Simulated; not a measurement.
# C2H9NSi2: a spread of methods and bases

Aim: run C2H9NSi2 under a spread of inputs, and see what each costs and gives.

Computed with an electronic-structure code, Gaussian basis. Level: the settings change from run to run.

## (1) The geometry

The structure was relaxed beforehand with PBE0-D4 in a triple-zeta def2 set.

14 atoms, charge 0, spin multiplicity 1.

Atoms are counted from 1 here; the program's logs count them from 0.

Bond lengths: N1–Si2 1.714 Å, N1–H6 1.006 Å, N1–H7 1.006 Å, Si2–Si3 2.318 Å, Si2–C4 1.845 Å, Si2–C5 1.855 Å, Si3–H8 1.490 Å, Si3–H9 1.489 Å, Si3–H10 1.488 Å, C4–C5 1.548 Å, C4–H11 1.087 Å, C4–H12 1.085 Å, C5–H13 1.086 Å, C5–H14 1.086 Å. Angles: Si2–N1–H6 121.7°, Si2–N1–H7 120.6°, H6–N1–H7 111.9°, N1–Si2–Si3 115.2°, N1–Si2–C4 117.7°, N1–Si2–C5 122.4°, Si3–Si2–C4 119.0°, Si3–Si2–C5 117.3°, C4–Si2–C5 49.4°, Si2–Si3–H8 111.2°, Si2–Si3–H9 108.5°, Si2–Si3–H10 111.9°, H8–Si3–H9 108.3°, H8–Si3–H10 107.9°, H9–Si3–H10 108.9°, Si2–C4–C5 65.6°, Si2–C4–H11 118.7°, Si2–C4–H12 120.4° and more.

## (2) PBE-QIDH/def2-mTZVPP

in.yaml reads:

```yaml
crystal:
  periodic: [false, false, false]
  atoms:
    - {symbol: N, position_ang: [-1.196588, 1.630771, 0.373100]}
    - {symbol: Si, position_ang: [-0.180349, 0.285102, 0.066281]}
    - {symbol: Si, position_ang: [1.371076, -0.178664, 1.724318]}
    - {symbol: C, position_ang: [-0.880211, -1.109794, -0.918317]}
    - {symbol: C, position_ang: [0.211480, -0.294163, -1.651715]}
    - {symbol: H, position_ang: [-0.842620, 2.572734, 0.368311]}
    - {symbol: H, position_ang: [-2.175371, 1.596987, 0.142982]}
    - {symbol: H, position_ang: [2.273266, 0.983709, 1.956685]}
    - {symbol: H, position_ang: [2.200103, -1.334646, 1.285552]}
    - {symbol: H, position_ang: [0.717855, -0.516429, 3.017913]}
    - {symbol: H, position_ang: [-1.887069, -1.015344, -1.315588]}
    - {symbol: H, position_ang: [-0.634213, -2.136487, -0.668219]}
    - {symbol: H, position_ang: [-0.132041, 0.300611, -2.492978]}
    - {symbol: H, position_ang: [1.141885, -0.813586, -1.859326]}
basis:
  gaussian: {orbitals: def2-mTZVPP}
hamiltonian: {xc: {name: PBE-QIDH}}
```

Run with:

```sh
dft run in.yaml --threads 4 --pin off --events-out ev --progress --plain --max-ram 10444MiB
```

The log of the run:

```text
Functional definition: PBE-QIDH
  name "PBE-QIDH"
  cite "Brémond, Sancho-García, Pérez-Jiménez & Adamo, J. Chem. Phys. 141, 031101 (2014) doi:10.1063/1.4890314"
  cite "Perdew, Burke & Ernzerhof, Phys. Rev. Lett. 77, 3865 (1996) doi:10.1103/PhysRevLett.77.3865"
  parameter a = 3^(-1/3)
  parameter c = 1/3
  exchange = (1 - a)*pbe_x + a*exact_x
  correlation = (1 - c)*pbe_c + c*(mp2_os + mp2_ss)
1508 factors; integrals over basis functions are off by at most 1.1e-3 eV
mean field evaluation 1: about -19437.0734 eV, gradient 5.1e1 eV
mean field evaluation 2: about -19437.0730 eV, gradient 5.1e1 eV
mean field evaluation 4: about -19442.7435 eV, gradient 2.8e0 eV
mean field evaluation 8: about -19442.7720 eV, gradient 1.9e-1 eV
mean field evaluation 16: about -19442.7722 eV, gradient 1.1e-4 eV
mean field -19442.77215116 eV, -714.5086977707 hartree, gradient 6.7e-6 eV, S^2 0.000000; 0 other end points of the search recorded, 0 dependent functions left out
13 core orbitals not correlated: weight in the atoms' cores, before any rotation towards them, 1.000 or more for the frozen orbitals, at most 0.000 for the correlated occupied ones
reference -19442.77216503 eV, -714.5086982804 hartree; 15, 15 occupied and 133, 133 virtual orbitals, 1508 factors
second order -21.42150466 eV of doubles, -0.00000000 eV of singles
Total energy: -19449.91266658 eV, -714.7711068725 hartree
```

It took 3.4 s on 4 threads of Arm Neoverse V1, shared host; peak memory 0.39 GiB.

## (3) r2SCAN0/def2-mTZVP

Set apart from the defaults: charge +1, multiplicity 2, density fitting with def2-universal-jkfit, D3(BJ) dispersion, the search for lower states set to full.

Changes to in.yaml since step 2:

```diff
@@ -18,3 +18,7 @@
 basis:
-  gaussian: {orbitals: def2-mTZVPP}
-hamiltonian: {xc: {name: PBE-QIDH}}
+  gaussian: {orbitals: def2-mTZVP, fitting: {mean_field: def2-universal-jkfit}}
+total_charge: 1
+magnetization: {spin_polarized: true, initial_magnetization: 1}
+hamiltonian: {xc: {name: r2SCAN0}, dispersion: d3bj}
+scf: {lower_state_search: full}
+output: {forces: true}
```

The command is unchanged.

The log of the run (excerpt; [...] marks lines left out):

```text
Warning: the engine holds no damping parameters fitted to this dispersion correction and functional, so the run takes those fitted to r2scan0 beside the three-body term, which d3bj leaves out (hamiltonian.dispersion, under Limitations)
Functional definition: r2SCAN0
  name "r2SCAN0"
  cite "Bursch, Neugebauer, Ehlert & Grimme, J. Chem. Phys. 156, 134105 (2022) doi:10.1063/5.0086040"
  cite "Furness, Kaplan, Ning, Perdew & Sun, J. Phys. Chem. Lett. 11, 8208 (2020) doi:10.1021/acs.jpclett.0c02405"
  cite "Furness, Kaplan, Ning, Perdew & Sun, J. Phys. Chem. Lett. 11, 9248 (2020) doi:10.1021/acs.jpclett.0c03077"
  parent r2scan
[...]
645 factors; integrals over basis functions are off by at most 6.2e-1 eV
[...]
mean field -19454.20103340 eV, -714.9287014464 hartree, gradient 2.4e-5 eV, S^2 0.762925; 7 other end points of the search recorded, 0 dependent functions left out
[...]
reference -19454.20104674 eV, -714.9287019365 hartree; 28, 27 occupied and 100, 101 virtual orbitals, 645 factors
[...]
Atom 3 at    -0.880211    -1.109794    -0.918317 Å, force     0.787139     0.453594    -1.504074 eV/Å
Atom 4 at     0.211480    -0.294163    -1.651715 Å, force    -1.523926    -2.758006    -2.423055 eV/Å
Atom 5 at    -0.842620     2.572734     0.368311 Å, force     0.009430     0.203395     0.518506 eV/Å
Atom 6 at    -2.175371     1.596987     0.142982 Å, force    -0.195263     0.128004    -0.146883 eV/Å
Atom 7 at     2.273266     0.983709     1.956685 Å, force    -0.237154    -0.061124    -0.187543 eV/Å
Atom 8 at     2.200103    -1.334646     1.285552 Å, force    -0.259706     0.128235    -0.173432 eV/Å
Atom 9 at     0.717855    -0.516429     3.017913 Å, force    -0.288787     0.077270    -0.351372 eV/Å
Atom 10 at    -1.887069    -1.015344    -1.315588 Å, force     0.107624     0.383669     0.081184 eV/Å
Atom 11 at    -0.634213    -2.136487    -0.668219 Å, force     0.317126     0.236898     0.306843 eV/Å
Atom 12 at    -0.132041     0.300611    -2.492978 Å, force     0.074570     0.396468     0.390854 eV/Å
Atom 13 at     1.141885    -0.813586    -1.859326 Å, force     0.240909     0.420859     0.540442 eV/Å
Dipole moment:    -0.379679     0.234039    -0.536881 e Å
```

Wall time 26 s (4 threads of Arm Neoverse V1, shared host); peak memory 0.51 GiB.

Largest force 3.975 eV/Å, ⟨S²⟩ 0.763.

## (4) revPBE/cc-pVTZ-DK

Options: density fitting with def2-universal-jkfit, the search for lower states set to full.

Changes to in.yaml since step 3:

```diff
@@ -18,7 +18,4 @@
 basis:
-  gaussian: {orbitals: def2-mTZVP, fitting: {mean_field: def2-universal-jkfit}}
-total_charge: 1
-magnetization: {spin_polarized: true, initial_magnetization: 1}
-hamiltonian: {xc: {name: r2SCAN0}, dispersion: d3bj}
+  gaussian: {orbitals: cc-pVTZ-DK, fitting: {mean_field: def2-universal-jkfit}}
+hamiltonian: {xc: {name: revPBE}}
 scf: {lower_state_search: full}
-output: {forces: true}
```

The command is unchanged.

The log of the run (excerpt; [...] marks lines left out):

```text
Functional definition: revPBE
  name "revPBE"
  cite "Zhang & Yang, Phys. Rev. Lett. 80, 890 (1998) doi:10.1103/PhysRevLett.80.890"
  cite "Perdew, Burke & Ernzerhof, Phys. Rev. Lett. 77, 3865 (1996) doi:10.1103/PhysRevLett.77.3865"
[...]
645 factors; integrals over basis functions are off by at most 1.1e0 eV
[...]
mean field -19498.08069765 eV, -716.5412493649 hartree, gradient 4.3e-5 eV, S^2 0.000000; 1 other end points of the search recorded, 0 dependent functions left out
reference -19498.08075809 eV, -716.5412515861 hartree; 28, 28 occupied and 256, 256 virtual orbitals, 645 factors
Total energy: -19498.08075809 eV, -716.5412515861 hartree
Relativity: scalar
```

Wall time 4 s (4 threads of Arm Neoverse V1, shared host); peak memory 0.49 GiB.

## (5) MP2/6-31++G**

This run has multiplicity 3, restricted open-shell orbitals, atoms shaken by 0.15 Å, the search for lower states set to full.

in.yaml reads:

```yaml
crystal:
  periodic: [false, false, false]
  atoms:
    - {symbol: N, position_ang: [-1.121260, 1.553015, 0.462503]}
    - {symbol: Si, position_ang: [0.100794, 0.032178, 0.114513]}
    - {symbol: Si, position_ang: [1.221384, -0.220009, 1.769455]}
    - {symbol: C, position_ang: [-0.877507, -1.047374, -1.030544]}
    - {symbol: C, position_ang: [0.307045, -0.449605, -1.780535]}
    - {symbol: H, position_ang: [-0.896830, 2.383106, 0.439230]}
    - {symbol: H, position_ang: [-2.395684, 1.661430, 0.275133]}
    - {symbol: H, position_ang: [2.348264, 1.338160, 1.845447]}
    - {symbol: H, position_ang: [2.305948, -1.403872, 1.151269]}
    - {symbol: H, position_ang: [0.593881, -0.701674, 3.019333]}
    - {symbol: H, position_ang: [-1.746410, -1.075335, -1.278151]}
    - {symbol: H, position_ang: [-0.795879, -1.942589, -0.734197]}
    - {symbol: H, position_ang: [-0.181010, 0.423481, -2.636085]}
    - {symbol: H, position_ang: [0.942448, -0.771423, -1.992055]}
basis:
  gaussian: {orbitals: "6-31++G**"}
magnetization: {spin_polarized: false, initial_magnetization: 2}
hamiltonian: {xc: {name: HF}}
correlation: {method: mp2}
scf: {lower_state_search: full}
output: {forces: true}
```

Launched as before.

The log of the run (excerpt; [...] marks lines left out):

```text
Functional definition: HF
  name "HF"
  cite "Fock, Z. Phys. 61, 126 (1930) doi:10.1007/BF01340294"
  parent pbe
[...]
1400 factors; integrals over basis functions are off by at most 1.0e-3 eV
[...]
mean field -19392.95237266 eV, -712.6778546802 hartree, gradient 6.2e-6 eV, S^2 2.000000; 19 other end points of the search recorded, 0 dependent functions left out
[...]
13 core orbitals not correlated: weight in the atoms' cores, before any rotation towards them, 1.000 or more for the frozen orbitals, at most 0.000 for the correlated occupied ones
reference -19392.95237266 eV, -712.6778546802 hartree; 16, 14 occupied and 128, 130 virtual orbitals, 1400 factors
second order -17.34102578 eV of doubles, -0.10005447 eV of singles
[...]
Total energy: -19410.39345291 eV, -713.3188025574 hartree
Atom 0 at    -1.121260     1.553015     0.462503 Å, force    -5.598971   -12.169533    -1.363993 eV/Å
[...]
Atom 4 at     0.307045    -0.449605    -1.780535 Å, force   -34.067965    20.283879     8.951599 eV/Å
Atom 5 at    -0.896830     2.383106     0.439230 Å, force     3.935088    12.136605     0.081323 eV/Å
Atom 6 at    -2.395684     1.661430     0.275133 Å, force     1.736479    -0.300866     0.646991 eV/Å
Atom 7 at     2.348264     1.338160     1.845447 Å, force    -2.004455    -2.785095     0.233092 eV/Å
Atom 8 at     2.305948    -1.403872     1.151269 Å, force    -1.347871     1.628260     1.341567 eV/Å
Atom 9 at     0.593881    -0.701674     3.019333 Å, force     0.137988     0.335557    -0.028491 eV/Å
Atom 10 at    -1.746410    -1.075335    -1.278151 Å, force   -10.780490     1.483963    -3.754955 eV/Å
Atom 11 at    -0.795879    -1.942589    -0.734197 Å, force     1.803198    -7.593293     2.238720 eV/Å
Atom 12 at    -0.181010     0.423481    -2.636085 Å, force     2.057326    -2.664455     2.922591 eV/Å
Atom 13 at     0.942448    -0.771423    -1.992055 Å, force    31.410524   -16.868238   -10.771900 eV/Å
Dipole moment:     0.106579    -0.233541    -0.022476 e Å
```

Wall time 41 s (4 threads of Arm Neoverse V1, shared host); peak memory 0.81 GiB.

Largest force 40.647 eV/Å, dipole 1.24 D.

## (6) PBEsol/def2-SVPD

Options: density fitting with cc-pVTZ-jkfit, a grid of angular degree 11, D4 dispersion.

in.yaml reads:

```yaml
crystal:
  periodic: [false, false, false]
  atoms:
    - {symbol: N, position_ang: [-1.196588, 1.630771, 0.373100]}
    - {symbol: Si, position_ang: [-0.180349, 0.285102, 0.066281]}
    - {symbol: Si, position_ang: [1.371076, -0.178664, 1.724318]}
    - {symbol: C, position_ang: [-0.880211, -1.109794, -0.918317]}
    - {symbol: C, position_ang: [0.211480, -0.294163, -1.651715]}
    - {symbol: H, position_ang: [-0.842620, 2.572734, 0.368311]}
    - {symbol: H, position_ang: [-2.175371, 1.596987, 0.142982]}
    - {symbol: H, position_ang: [2.273266, 0.983709, 1.956685]}
    - {symbol: H, position_ang: [2.200103, -1.334646, 1.285552]}
    - {symbol: H, position_ang: [0.717855, -0.516429, 3.017913]}
    - {symbol: H, position_ang: [-1.887069, -1.015344, -1.315588]}
    - {symbol: H, position_ang: [-0.634213, -2.136487, -0.668219]}
    - {symbol: H, position_ang: [-0.132041, 0.300611, -2.492978]}
    - {symbol: H, position_ang: [1.141885, -0.813586, -1.859326]}
basis:
  gaussian: {orbitals: def2-SVPD, fitting: {mean_field: cc-pVTZ-jkfit}, final_grid: {core_spheres: 5, valence_spheres: 4, degree: 11}}
hamiltonian: {xc: {name: PBEsol}, dispersion: d4}
```

The command is unchanged.

The log of the run:

```text
Functional definition: PBEsol
  name "PBEsol"
  cite "Perdew et al., Phys. Rev. Lett. 100, 136406 (2008) doi:10.1103/PhysRevLett.100.136406"
  cite "Perdew, Burke & Ernzerhof, Phys. Rev. Lett. 77, 3865 (1996) doi:10.1103/PhysRevLett.77.3865"
  parent pbesol
  exchange = pbesol_x
  correlation = pbesol_c
749 factors; integrals over basis functions are off by at most 1.5e-1 eV
mean field evaluation 1: about -19383.3166 eV, gradient 8.5e1 eV
mean field evaluation 2: about -19314.4535 eV, gradient 1.7e2 eV
mean field evaluation 4: about -19399.8319 eV, gradient 1.5e1 eV
mean field evaluation 8: about -19400.4925 eV, gradient 9.3e-1 eV
mean field evaluation 16: about -19400.4952 eV, gradient 1.0e-3 eV
mean field -19400.49523111 eV, -712.9550496152 hartree, gradient 5.5e-5 eV, S^2 0.000000; 0 other end points of the search recorded, 0 dependent functions left out
reference -19400.49526152 eV, -712.9550507328 hartree; 28, 28 occupied and 152, 152 virtual orbitals, 749 factors
Total energy: -19400.60889438 eV, -712.9592266633 hartree
```

Run time: 1.1 s. Hardware: 4 threads of Arm Neoverse V1, shared host.

## (7) rPW86-PBE/def2-SVP

Set apart from the defaults: multiplicity 3, restricted open-shell orbitals, finite nuclei, D4 dispersion, relativity set to none.

Changes to in.yaml since step 6:

```diff
@@ -18,3 +18,5 @@
 basis:
-  gaussian: {orbitals: def2-SVPD, fitting: {mean_field: cc-pVTZ-jkfit}, final_grid: {core_spheres: 5, valence_spheres: 4, degree: 11}}
-hamiltonian: {xc: {name: PBEsol}, dispersion: d4}
+  gaussian: {orbitals: def2-SVP, nuclear_model: gaussian}
+magnetization: {spin_polarized: false, initial_magnetization: 2}
+hamiltonian: {xc: {name: rPW86-PBE}, dispersion: d4, pseudopotentials: {relativity: none}}
+output: {forces: true}
```

Same command.

The log of the run (excerpt; [...] marks lines left out):

```text
Functional definition: rPW86-PBE
  name "rPW86-PBE"
  cite "Murray, Lee & Langreth, J. Chem. Theory Comput. 5, 2754 (2009) doi:10.1021/ct900365q"
  cite "Perdew, Burke & Ernzerhof, Phys. Rev. Lett. 77, 3865 (1996) doi:10.1103/PhysRevLett.77.3865"
  parent pbe
[...]
1402 factors; their error is unknown
[...]
mean field -19477.49928223 eV, -715.7848962986 hartree, gradient 9.5e-6 eV, S^2 2.000000; 10 other end points of the search recorded, 0 dependent functions left out
[...]
reference -19477.49940466 eV, -715.7849007981 hartree; 29, 27 occupied and 94, 96 virtual orbitals, 1402 factors
Total energy: -19477.86631689 eV, -715.7983845738 hartree
Atom 0 at    -1.196588     1.630771     0.373100 Å, force    -0.570415    -0.358763    -0.266918 eV/Å
Atom 1 at    -0.180349     0.285102     0.066281 Å, force     2.601610     1.796011     4.300787 eV/Å
[...]
Atom 4 at     0.211480    -0.294163    -1.651715 Å, force    -0.992939    -2.955791    -2.371563 eV/Å
Atom 5 at    -0.842620     2.572734     0.368311 Å, force     0.409402     0.486453     0.296244 eV/Å
Atom 6 at    -2.175371     1.596987     0.142982 Å, force    -1.518167     0.167346    -0.140397 eV/Å
Atom 7 at     2.273266     0.983709     1.956685 Å, force     0.447146     0.200681     0.397264 eV/Å
Atom 8 at     2.200103    -1.334646     1.285552 Å, force     0.373623    -0.239090    -0.146243 eV/Å
Atom 9 at     0.717855    -0.516429     3.017913 Å, force    -0.101554     0.028675     0.619653 eV/Å
Atom 10 at    -1.887069    -1.015344    -1.315588 Å, force    -0.648437     0.122802    -0.441416 eV/Å
Atom 11 at    -0.634213    -2.136487    -0.668219 Å, force     0.366203    -0.370289     0.552719 eV/Å
Atom 12 at    -0.132041     0.300611    -2.492978 Å, force    -0.103107     0.710773    -0.164287 eV/Å
Atom 13 at     1.141885    -0.813586    -1.859326 Å, force     0.781483    -0.040948     0.145290 eV/Å
Dipole moment:    -0.532336     0.153709    -0.588942 e Å
```

Wall time 17 s (4 threads of Arm Neoverse V1, shared host); peak memory 0.36 GiB.

Largest force 5.338 eV/Å, dipole 3.88 D.

## (8) B97M-V/pcseg-2

Options: atoms shaken by 0.03 Å, high accuracy, the search for lower states set to off.

in.yaml reads:

```yaml
crystal:
  periodic: [false, false, false]
  atoms:
    - {symbol: N, position_ang: [-1.184751, 1.630073, 0.399708]}
    - {symbol: Si, position_ang: [-0.176919, 0.298054, 0.035000]}
    - {symbol: Si, position_ang: [1.335394, -0.239850, 1.721046]}
    - {symbol: C, position_ang: [-0.887144, -1.096850, -0.870565]}
    - {symbol: C, position_ang: [0.199999, -0.288884, -1.640880]}
    - {symbol: H, position_ang: [-0.824004, 2.577325, 0.365279]}
    - {symbol: H, position_ang: [-2.180688, 1.617787, 0.077461]}
    - {symbol: H, position_ang: [2.260694, 0.980425, 1.993600]}
    - {symbol: H, position_ang: [2.193027, -1.354060, 1.300484]}
    - {symbol: H, position_ang: [0.688288, -0.489692, 3.040759]}
    - {symbol: H, position_ang: [-1.885793, -1.025045, -1.285649]}
    - {symbol: H, position_ang: [-0.666324, -2.094050, -0.678507]}
    - {symbol: H, position_ang: [-0.176030, 0.351639, -2.482456]}
    - {symbol: H, position_ang: [1.159809, -0.789978, -1.867371]}
basis:
  gaussian: {orbitals: pcseg-2}
hamiltonian: {xc: {name: B97M-V}}
accuracy: high
scf: {lower_state_search: off}
output: {forces: true}
```

Same command.

The log of the run (excerpt; [...] marks lines left out):

```text
Functional definition: B97M-V
  name "B97M-V"
  cite "Mardirossian & Head-Gordon, J. Chem. Phys. 142, 074111 (2015) doi:10.1063/1.4907719"
  cite "Becke, J. Chem. Phys. 107, 8554 (1997) doi:10.1063/1.475007"
  cite "Vydrov & Van Voorhis, J. Chem. Phys. 133, 244103 (2010) doi:10.1063/1.3521275"
  # Of w^i u^j: cxij and so on, Table III.
[...]
  gx(w, u) = cx00 + cx01*u + cx02*u^2 + (cx10 + cx11*u)*w
  gss(w, u) = css00 + css02*u^2 + css10*w + (css32*w^3 + css42*w^4)*u^2
  gos(w, u) = cos00 + cos01*u + cos03*u^3 + cos10*w + cos32*w^3*u^2
[...]
      + integral(e_c_pw_mod_opposite_spin*gos(b97_w_opposite, b97_u_opposite)) + vv10(b, c)
[...]
5285 factors; integrals over basis functions are off by at most 5.6e-8 eV
[...]
mean field -19463.28624975 eV, -715.2625769890 hartree, gradient 8.2e-8 eV, S^2 0.000000; 0 other end points of the search recorded, 0 dependent functions left out
[...]
Atom 6 at    -2.180688     1.617787     0.077461 Å, force     1.696315     0.032920     0.527733 eV/Å
Atom 7 at     2.260694     0.980425     1.993600 Å, force    -0.493972    -0.758000    -0.219775 eV/Å
Atom 8 at     2.193027    -1.354060     1.300484 Å, force     0.086332    -0.257561    -0.010443 eV/Å
Atom 9 at     0.688288    -0.489692     3.040759 Å, force     0.023586    -0.171014    -0.176870 eV/Å
Atom 10 at    -1.885793    -1.025045    -1.285649 Å, force     0.075583     0.147085     0.018735 eV/Å
Atom 11 at    -0.666324    -2.094050    -0.678507 Å, force     0.467670    -1.423226     0.447229 eV/Å
Atom 12 at    -0.176030     0.351639    -2.482456 Å, force     0.466119    -0.876964     0.862206 eV/Å
Atom 13 at     1.159809    -0.789978    -1.867371 Å, force    -0.852533     0.329984     0.097806 eV/Å
Dipole moment:    -0.245689     0.203094    -0.220339 e Å
Checks for a lower state left out: stability, starts, cluster_reference, orbital_swaps, neighbouring_geometries, increment
```

Wall time 54 s (4 threads of Arm Neoverse V1, shared host); peak memory 1.9 GiB.

Largest force 1.777 eV/Å, dipole 1.86 D.

(Continued in part 2 of 2.)
